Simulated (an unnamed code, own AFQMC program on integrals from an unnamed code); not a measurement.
# S+ (doublet): AFQMC on the coupled-cluster ladder, cc-pVDZ

Aim: compute S+ (doublet) with auxiliary-field quantum Monte Carlo on the same integrals as coupled cluster, and set the energies side by side.

The runs use the unnamed code, Gaussian basis, and an in-house AFQMC program on its integrals; all values are calculated; cc-pVDZ, frozen cores.

To be run: Full CI; PBE (unrestricted); r2SCAN (unrestricted); PBE0 (unrestricted); B3LYP (unrestricted); wB97M-V (unrestricted); B2PLYP (unrestricted); CCSD(T) on UHF; Full CI; Full CI (quartet); CCSDT(Q) on UHF; CCSDTQ on UHF; Phaseless AFQMC, CISD trial on UHF; Phaseless AFQMC, single-determinant trial on UHF; Phaseless AFQMC, CISD trial on UHF.

1 further run of the same task is left out (it didn't finish).

## (1) The atom

A free atom, in its lowest state of this spin that the program finds.

1 atom, charge 1, spin multiplicity 2.

## (2) Full CI

The input, in.yaml:

```yaml
crystal:
  periodic: [false, false, false]
  atoms:
    - {symbol: S, position_ang: [0.000000, 0.000000, 0.000000]}
basis:
  gaussian: {orbitals: cc-pVDZ}
total_charge: 1
magnetization: {spin_polarized: false, initial_magnetization: 1}
correlation: {method: fci, electrons: outside_noble_gas}
```

Launch:

```sh
dft run in.yaml --threads 1 --pin off --events-out ev --progress --plain --max-ram 1382MiB
```

The program printed:

```text
Functional definition: HF
  name "HF"
  cite "Fock, Z. Phys. 61, 126 (1930) doi:10.1007/BF01340294"
  parent pbe
  exchange = exact_x
  correlation = 0
129 factors; integrals over basis functions are off by at most 2.7e-8 eV
mean field evaluation 1: about -10804.0444 eV, gradient 4.3e0 eV
mean field evaluation 2: about -10804.0548 eV, gradient 4.4e0 eV
mean field evaluation 4: about -10804.1146 eV, gradient 7.5e-2 eV
mean field evaluation 8: about -10804.1144 eV, gradient 4.9e-7 eV
mean field evaluation 16: about -10804.1144 eV, gradient 6.8e-4 eV
mean field evaluation 32: about -10804.1143 eV, gradient 2.0e-1 eV
mean field evaluation 64: about -10804.1144 eV, gradient 7.5e-3 eV
mean field evaluation 96: about -10804.1144 eV, gradient 4.0e-5 eV
mean field -10804.11442048 eV, -397.0438816608 hartree, gradient 4.8e-6 eV, S^2 0.750000; 7 other end points of the search recorded, 0 dependent functions left out
unrestricted determinant -10806.12485096 eV, -397.1177636185 hartree, S^2 1.7796
5 core orbitals not correlated: weight in the atoms' cores, before any rotation towards them, 1.000 or more for the frozen orbitals, at most 0.000 for the correlated occupied ones
reference -10804.11442048 eV, -397.0438816608 hartree; 3, 2 occupied and 10, 11 virtual orbitals, 129 factors
state -10807.44046931 eV, -397.1661117010 hartree
Total energy: -10807.44046931 eV, -397.1661117010 hartree
```

It took 0.87 s on 1 thread of Arm Neoverse V2, shared host.

From the report: 2,820 determinants, symmetry Au.

## (3) PBE (unrestricted)

The input, in.yaml:

```yaml
crystal:
  periodic: [false, false, false]
  atoms:
    - {symbol: S, position_ang: [0.000000, 0.000000, 0.000000]}
basis:
  gaussian: {orbitals: cc-pVDZ}
total_charge: 1
magnetization: {spin_polarized: true, initial_magnetization: 1}
hamiltonian: {xc: {name: PBE}}
output: {orbitals: {seedname: orbitals}}
```

The command is unchanged.

The program printed:

```text
Functional definition: PBE
  name "PBE"
  cite "Perdew, Burke & Ernzerhof, Phys. Rev. Lett. 77, 3865 (1996) doi:10.1103/PhysRevLett.77.3865"
  parent pbe
  parameter kappa = 0.804
  parameter beta = 0.06672455060314922
  exchange = pbe_x(kappa = kappa, mu = beta*pi^2/3)
  correlation = pbe_c(beta = beta)
103 factors; integrals over basis functions are off by at most 3.5e-5 eV
mean field evaluation 1: about -10815.0500 eV, gradient 8.0e0 eV
mean field evaluation 2: about -10815.2541 eV, gradient 5.8e0 eV
mean field evaluation 4: about -10815.4015 eV, gradient 3.3e0 eV
mean field evaluation 8: about -10815.3903 eV, gradient 3.5e0 eV
mean field evaluation 16: about -10816.9819 eV, gradient 1.4e-2 eV
mean field evaluation 32: about -10816.8490 eV, gradient 4.0e0 eV
mean field evaluation 64: about -10816.6058 eV, gradient 6.4e0 eV
mean field -10816.97043878 eV, -397.5163316191 hartree, gradient 1.4e-5 eV, S^2 1.758584; 4 other end points of the search recorded, 0 dependent functions left out
reference -10816.97045737 eV, -397.5163323025 hartree; 8, 7 occupied and 10, 11 virtual orbitals, 103 factors
Total energy: -10816.97045737 eV, -397.5163323025 hartree
```

Wall time 0.87 s (1 thread of Arm Neoverse V2, shared host).

From the report: ⟨S²⟩ of the determinant 1.759 (pure doublet: 0.75). The determinant is far from a pure spin state, so its energy mixes those of several spin states (harmless only where they are near-degenerate, as at dissociation).

## (4) r2SCAN (unrestricted)

in.yaml, as its differences from that of step 3:

```diff
@@ -8,3 +8,2 @@
 magnetization: {spin_polarized: true, initial_magnetization: 1}
-hamiltonian: {xc: {name: PBE}}
-output: {orbitals: {seedname: orbitals}}
+hamiltonian: {xc: {name: r2SCAN}}
```

Same command.

The program printed, shortened:

```text
Functional definition: r2SCAN
  name "r2SCAN"
  cite "Furness, Kaplan, Ning, Perdew & Sun, J. Phys. Chem. Lett. 11, 8208 (2020) doi:10.1021/acs.jpclett.0c02405"
  cite "Furness, Kaplan, Ning, Perdew & Sun, J. Phys. Chem. Lett. 11, 9248 (2020) doi:10.1021/acs.jpclett.0c03077"
  parent r2scan
[...]
103 factors; integrals over basis functions are off by at most 3.5e-5 eV
[...]
mean field -10820.93749600 eV, -397.6621182832 hartree, gradient 5.3e-5 eV, S^2 1.767106; 5 other end points of the search recorded, 0 dependent functions left out
reference -10820.93750107 eV, -397.6621184694 hartree; 8, 7 occupied and 10, 11 virtual orbitals, 103 factors
Total energy: -10820.93750107 eV, -397.6621184694 hartree
```

Run time: 2.3 s. Hardware: 1 thread of Arm Neoverse V2, shared host.

From the report: ⟨S²⟩ of the determinant 1.767 (pure doublet: 0.75). The determinant is far from a pure spin state, so its energy mixes those of several spin states (harmless only where they are near-degenerate, as at dissociation).

## (5) PBE0 (unrestricted)

in.yaml, as its differences from that of step 4:

```diff
@@ -8,2 +8,3 @@
 magnetization: {spin_polarized: true, initial_magnetization: 1}
-hamiltonian: {xc: {name: r2SCAN}}
+hamiltonian: {xc: {name: PBE0}}
+output: {orbitals: {seedname: orbitals}}
```

Same command.

The program printed:

```text
Functional definition: PBE0
  name "PBE0"
  cite "Adamo & Barone, J. Chem. Phys. 110, 6158 (1999) doi:10.1063/1.478522"
  cite "Perdew, Burke & Ernzerhof, Phys. Rev. Lett. 77, 3865 (1996) doi:10.1103/PhysRevLett.77.3865"
  parent pbe
  parameter a = 0.25
  parameter kappa = 0.804
  parameter beta = 0.06672455060314922
  exchange = (1 - a)*pbe_x(kappa = kappa, mu = beta*pi^2/3) + a*exact_x
  correlation = pbe_c(beta = beta)
103 factors; integrals over basis functions are off by at most 3.5e-5 eV
mean field evaluation 1: about -10817.6725 eV, gradient 6.5e0 eV
mean field evaluation 2: about -10817.9383 eV, gradient 1.6e0 eV
mean field evaluation 4: about -10817.9521 eV, gradient 3.0e-1 eV
mean field evaluation 8: about -10817.9626 eV, gradient 9.3e-4 eV
mean field evaluation 16: about -10817.9626 eV, gradient 2.7e-4 eV
mean field -10817.96261548 eV, -397.5527934404 hartree, gradient 2.3e-5 eV, S^2 1.762082; 1 other end points of the search recorded, 0 dependent functions left out
reference -10817.96262941 eV, -397.5527939523 hartree; 8, 7 occupied and 10, 11 virtual orbitals, 103 factors
Total energy: -10817.96262941 eV, -397.5527939523 hartree
```

It took 0.3 s on 1 thread of Arm Neoverse V2, shared host.

From the report: ⟨S²⟩ of the determinant 1.762 (pure doublet: 0.75). The determinant is far from a pure spin state, so its energy mixes those of several spin states (harmless only where they are near-degenerate, as at dissociation).

## (6) B3LYP (unrestricted)

in.yaml, as its differences from that of step 5:

```diff
@@ -8,3 +8,2 @@
 magnetization: {spin_polarized: true, initial_magnetization: 1}
-hamiltonian: {xc: {name: PBE0}}
-output: {orbitals: {seedname: orbitals}}
+hamiltonian: {xc: {name: B3LYP}}
```

The command is unchanged.

The program printed, shortened:

```text
Functional definition: B3LYP
  name "B3LYP"
  cite "Stephens, Devlin, Chabalowski & Frisch, J. Phys. Chem. 98, 11623 (1994) doi:10.1021/j100096a001"
  cite "Becke, Phys. Rev. A 38, 3098 (1988) doi:10.1103/PhysRevA.38.3098"
  cite "Lee, Yang & Parr, Phys. Rev. B 37, 785 (1988) doi:10.1103/PhysRevB.37.785"
  cite "Vosko, Wilk & Nusair, Can. J. Phys. 58, 1200 (1980) doi:10.1139/p80-159"
[...]
103 factors; integrals over basis functions are off by at most 3.5e-5 eV
[...]
mean field -10822.24183754 eV, -397.7100519506 hartree, gradient 1.4e-5 eV, S^2 1.759081; 4 other end points of the search recorded, 0 dependent functions left out
reference -10822.24197875 eV, -397.7100571400 hartree; 8, 7 occupied and 10, 11 virtual orbitals, 103 factors
Total energy: -10822.24197875 eV, -397.7100571400 hartree
```

It took 0.78 s on 1 thread of Arm Neoverse V2, shared host.

From the report: ⟨S²⟩ of the determinant 1.759 (pure doublet: 0.75). The determinant is far from a pure spin state, so its energy mixes those of several spin states (harmless only where they are near-degenerate, as at dissociation).

## (7) wB97M-V (unrestricted)

in.yaml, as its differences from that of step 6:

```diff
@@ -8,2 +8,3 @@
 magnetization: {spin_polarized: true, initial_magnetization: 1}
-hamiltonian: {xc: {name: B3LYP}}
+hamiltonian: {xc: {name: wB97M-V}}
+output: {orbitals: {seedname: orbitals}}
```

Launched as before.

The program printed, shortened:

```text
Functional definition: wB97M-V
  name "wB97M-V"
  cite "Mardirossian & Head-Gordon, J. Chem. Phys. 144, 214110 (2016) doi:10.1063/1.4952647"
  cite "Becke, J. Chem. Phys. 107, 8554 (1997) doi:10.1063/1.475007"
  cite "Vydrov & Van Voorhis, J. Chem. Phys. 133, 244103 (2010) doi:10.1063/1.3521275"
  # Of w^i u^j: cxij and so on, Table III.
[...]
  gx(w, u) = 1 - cx + cx01*u + cx10*w
  gss(w, u) = css00 + css04*u^4 + css10*w + css20*w^2 + css43*w^4*u^3
  gos(w, u) = cos00 + cos10*w + (cos20 + cos21*u)*w^2 + (cos60 + cos61*u)*w^6
[...]
      + integral(e_c_pw_mod_opposite_spin*gos(b97_w_opposite, b97_u_opposite)) + vv10(b, c)
103 factors; integrals over basis functions are off by at most 3.5e-5 eV
35 factors; integrals over basis functions are off by at most 1.1e-4 eV
[...]
mean field -10821.03901758 eV, -397.6658491324 hartree, gradient 1.6e-5 eV, S^2 1.754956; 3 other end points of the search recorded, 0 dependent functions left out
reference -10821.03903575 eV, -397.6658498002 hartree; 8, 7 occupied and 10, 11 virtual orbitals, 103 factors
Total energy: -10821.03903575 eV, -397.6658498002 hartree
```

It took 1.8 s on 1 thread of Arm Neoverse V2, shared host.

From the report: ⟨S²⟩ of the determinant 1.755 (pure doublet: 0.75). The determinant is far from a pure spin state, so its energy mixes those of several spin states (harmless only where they are near-degenerate, as at dissociation).

## (8) B2PLYP (unrestricted)

in.yaml, as its differences from that of step 7:

```diff
@@ -8,3 +8,3 @@
 magnetization: {spin_polarized: true, initial_magnetization: 1}
-hamiltonian: {xc: {name: wB97M-V}}
-output: {orbitals: {seedname: orbitals}}
+hamiltonian: {xc: {name: B2PLYP}}
+correlation: {electrons: outside_noble_gas}
```

Same command.

The program printed, shortened:

```text
Functional definition: B2PLYP
  name "B2PLYP"
  cite "Grimme, J. Chem. Phys. 124, 034108 (2006) doi:10.1063/1.2148954"
  cite "Becke, Phys. Rev. A 38, 3098 (1988) doi:10.1103/PhysRevA.38.3098"
  cite "Lee, Yang & Parr, Phys. Rev. B 37, 785 (1988) doi:10.1103/PhysRevB.37.785"
[...]
103 factors; integrals over basis functions are off by at most 3.5e-5 eV
[...]
mean field -10817.75935200 eV, -397.5453236454 hartree, gradient 8.9e-6 eV, S^2 1.765735; 3 other end points of the search recorded, 0 dependent functions left out
5 core orbitals not correlated: weight in the atoms' cores, before any rotation towards them, 1.000 or more for the frozen orbitals, at most 0.000 for the correlated occupied ones
reference -10817.75944274 eV, -397.5453269798 hartree; 3, 2 occupied and 10, 11 virtual orbitals, 103 factors
second order -1.93500599 eV of doubles, -0.00000000 eV of singles
Total energy: -10818.28189435 eV, -397.5645267226 hartree
```

Wall time 0.51 s (1 thread of Arm Neoverse V2, shared host).

From the report: ⟨S²⟩ of the determinant 1.766 (pure doublet: 0.75). The determinant is far from a pure spin state, so its energy mixes those of several spin states (harmless only where they are near-degenerate, as at dissociation).

## (9) CCSD(T) on UHF

in.yaml, as its differences from that of step 8:

```diff
@@ -8,3 +8,2 @@
 magnetization: {spin_polarized: true, initial_magnetization: 1}
-hamiltonian: {xc: {name: B2PLYP}}
-correlation: {electrons: outside_noble_gas}
+correlation: {method: ccsd_t, electrons: outside_noble_gas, hamiltonian_folder: ham}
```

Same command.

The program printed, shortened:

```text
Functional definition: HF
  name "HF"
  cite "Fock, Z. Phys. 61, 126 (1930) doi:10.1007/BF01340294"
  parent pbe
[...]
103 factors; integrals over basis functions are off by at most 3.5e-5 eV
[...]
mean field -10806.12485236 eV, -397.1177636698 hartree, gradient 5.8e-6 eV, S^2 1.779593; 8 other end points of the search recorded, 0 dependent functions left out
determinant -10806.12485236 eV, -397.1177636698 hartree, with singles and doubles -10808.60469896 eV, -397.2088963513 hartree
determinant -10804.23251274 eV, -397.0482214713 hartree, with singles and doubles -10807.09701130 eV, -397.1534898520 hartree
5 core orbitals not correlated: weight in the atoms' cores, before any rotation towards them, 1.000 or more for the frozen orbitals, at most 0.000 for the correlated occupied ones
reference -10806.12485236 eV, -397.1177636698 hartree; 3, 2 occupied and 10, 11 virtual orbitals, 103 factors
second order -1.51158473 eV of doubles, -0.00000000 eV of singles
cycle   1  -2.48685960 eV  change   -7.0e-3 eV  update   4.6e-3
[...]
cycle   8  -2.53341547 eV  change    2.5e-6 eV  update   2.0e-7
perturbative correction -0.37972625 eV, -0.0139546821 hartree
WARN: the results are in doubt because among natural orbitals full CI differs from the method by +1.708 eV
Total energy: -10809.03799407 eV, -397.2248196531 hartree
In doubt: among natural orbitals full CI differs from the method by +1.708 eV
```

It took 0.42 s on 1 thread of Arm Neoverse V2, shared host.

From the report: ⟨S²⟩ of the determinant 1.780 (pure doublet: 0.75); correlation -2.9131 eV; T1 0.008; largest double amplitude 0.37. The determinant is far from a pure spin state, so its energy mixes those of several spin states (harmless only where they are near-degenerate, as at dissociation). Mind the lines of doubt at the end of the log.

This run also writes the integrals to the folder ham.

## (10) Full CI

The input, in.yaml:

```yaml
hamiltonian:
  integrals:
    folder: ../ham
correlation: {method: fci}
```

The command is unchanged.

The program printed:

```text
Functional definition: HF
  name "HF"
  cite "Fock, Z. Phys. 61, 126 (1930) doi:10.1007/BF01340294"
  parent pbe
  exchange = exact_x
  correlation = 0
reference -10806.12485236 eV, -397.1177636698 hartree; 3, 2 occupied and 10, 11 virtual orbitals, 103 factors
state -10809.62422401 eV, -397.2463632058 hartree
Total energy: -10809.62422401 eV, -397.2463632058 hartree
```

It took 0.27 s on 1 thread of Arm Neoverse V2, shared host.

From the report: 22,308 determinants.

## (11) Full CI (quartet)

The input, in.yaml:

```yaml
crystal:
  periodic: [false, false, false]
  atoms:
    - {symbol: S, position_ang: [0.000000, 0.000000, 0.000000]}
basis:
  gaussian: {orbitals: cc-pVDZ}
total_charge: 1
magnetization: {spin_polarized: false, initial_magnetization: 3}
correlation: {method: fci, electrons: outside_noble_gas}
```

The command is unchanged.

The program printed:

```text
Functional definition: HF
  name "HF"
  cite "Fock, Z. Phys. 61, 126 (1930) doi:10.1007/BF01340294"
  parent pbe
  exchange = exact_x
  correlation = 0
129 factors; integrals over basis functions are off by at most 2.7e-8 eV
mean field evaluation 1: about -10807.0662 eV, gradient 4.0e0 eV
mean field evaluation 2: about -10807.0939 eV, gradient 4.3e0 eV
mean field evaluation 4: about -10807.2313 eV, gradient 1.4e-1 eV
mean field evaluation 8: about -10807.2334 eV, gradient 1.9e-6 eV
mean field -10807.23339116 eV, -397.1585017194 hartree, gradient 1.1e-6 eV, S^2 3.750000; 0 other end points of the search recorded, 0 dependent functions left out
mean field evaluation 16: about -10807.2417 eV, gradient 5.9e-2 eV
5 core orbitals not correlated: weight in the atoms' cores, before any rotation towards them, 1.000 or more for the frozen orbitals, at most 0.000 for the correlated occupied ones
reference -10807.23339116 eV, -397.1585017194 hartree; 4, 1 occupied and 9, 12 virtual orbitals, 129 factors
state -10809.62523804 eV, -397.2464004709 hartree
Total energy: -10809.62523804 eV, -397.2464004709 hartree
```

Wall time 0.69 s (1 thread of Arm Neoverse V2, shared host).

From the report: 1,220 determinants, symmetry Au.

## (12) CCSDT(Q) on UHF

The input, in.yaml:

```yaml
crystal:
  periodic: [false, false, false]
  atoms:
    - {symbol: S, position_ang: [0.000000, 0.000000, 0.000000]}
basis:
  gaussian: {orbitals: cc-pVDZ}
total_charge: 1
magnetization: {spin_polarized: true, initial_magnetization: 1}
correlation: {method: ccsdt_q, electrons: outside_noble_gas}
```

Same command.

The program printed, shortened:

```text
Functional definition: HF
  name "HF"
  cite "Fock, Z. Phys. 61, 126 (1930) doi:10.1007/BF01340294"
  parent pbe
[...]
129 factors; integrals over basis functions are off by at most 2.7e-8 eV
[...]
mean field -10806.12485097 eV, -397.1177636185 hartree, gradient 5.9e-6 eV, S^2 1.779593; 8 other end points of the search recorded, 0 dependent functions left out
determinant -10806.12485097 eV, -397.1177636185 hartree, with singles and doubles -10808.60470128 eV, -397.2088964366 hartree
determinant -10804.23251152 eV, -397.0482214264 hartree, with singles and doubles -10807.09701009 eV, -397.1534898072 hartree
5 core orbitals not correlated: weight in the atoms' cores, before any rotation towards them, 1.000 or more for the frozen orbitals, at most 0.000 for the correlated occupied ones
reference -10806.12485097 eV, -397.1177636185 hartree; 3, 2 occupied and 10, 11 virtual orbitals, 129 factors
second order -1.51159011 eV of doubles, -0.00000000 eV of singles
cycle   1  -1.92289353 eV  change   -4.1e-1 eV  update   5.7e-2
[...]
cycle  16  -1.31548116 eV  change    2.3e-7 eV  update   7.8e-8
perturbative correction -0.00575591 eV, -0.0002115259 hartree
Total energy: -10807.44608804 eV, -397.1663181854 hartree
```

Wall time 1.4 s (1 thread of Arm Neoverse V2, shared host).

From the report: ⟨S²⟩ of the determinant 1.780 (pure doublet: 0.75); correlation -1.3212 eV; T1 0.011; largest double amplitude 0.48. The determinant is far from a pure spin state, so its energy mixes those of several spin states (harmless only where they are near-degenerate, as at dissociation).

## (13) CCSDTQ on UHF

in.yaml, as its differences from that of step 12:

```diff
@@ -8,2 +8,2 @@
 magnetization: {spin_polarized: true, initial_magnetization: 1}
-correlation: {method: ccsdt_q, electrons: outside_noble_gas}
+correlation: {method: ccsdtq, electrons: outside_noble_gas}
```

Launched as before.

The program printed, shortened:

```text
Functional definition: HF
  name "HF"
  cite "Fock, Z. Phys. 61, 126 (1930) doi:10.1007/BF01340294"
  parent pbe
[...]
129 factors; integrals over basis functions are off by at most 2.7e-8 eV
[...]
mean field -10806.12485097 eV, -397.1177636185 hartree, gradient 5.9e-6 eV, S^2 1.779593; 8 other end points of the search recorded, 0 dependent functions left out
determinant -10806.12485097 eV, -397.1177636185 hartree, with singles and doubles -10808.60470128 eV, -397.2088964366 hartree
determinant -10804.23251152 eV, -397.0482214264 hartree, with singles and doubles -10807.09701009 eV, -397.1534898072 hartree
5 core orbitals not correlated: weight in the atoms' cores, before any rotation towards them, 1.000 or more for the frozen orbitals, at most 0.000 for the correlated occupied ones
reference -10806.12485097 eV, -397.1177636185 hartree; 3, 2 occupied and 10, 11 virtual orbitals, 129 factors
second order -1.51159011 eV of doubles, -0.00000000 eV of singles
cycle   1  -1.92289353 eV  change   -4.1e-1 eV  update   5.7e-2
[...]
cycle  17  -1.31794686 eV  change    8.4e-9 eV  update   1.9e-7
Total energy: -10807.44279783 eV, -397.1661972724 hartree
```

Run time: 4.8 s. Hardware: 1 thread of Arm Neoverse V2, shared host.

From the report: ⟨S²⟩ of the determinant 1.780 (pure doublet: 0.75); correlation -1.3179 eV; T1 0.011; largest double amplitude 0.48. The determinant is far from a pure spin state, so its energy mixes those of several spin states (harmless only where they are near-degenerate, as at dissociation).

[end of part 1 of 2]
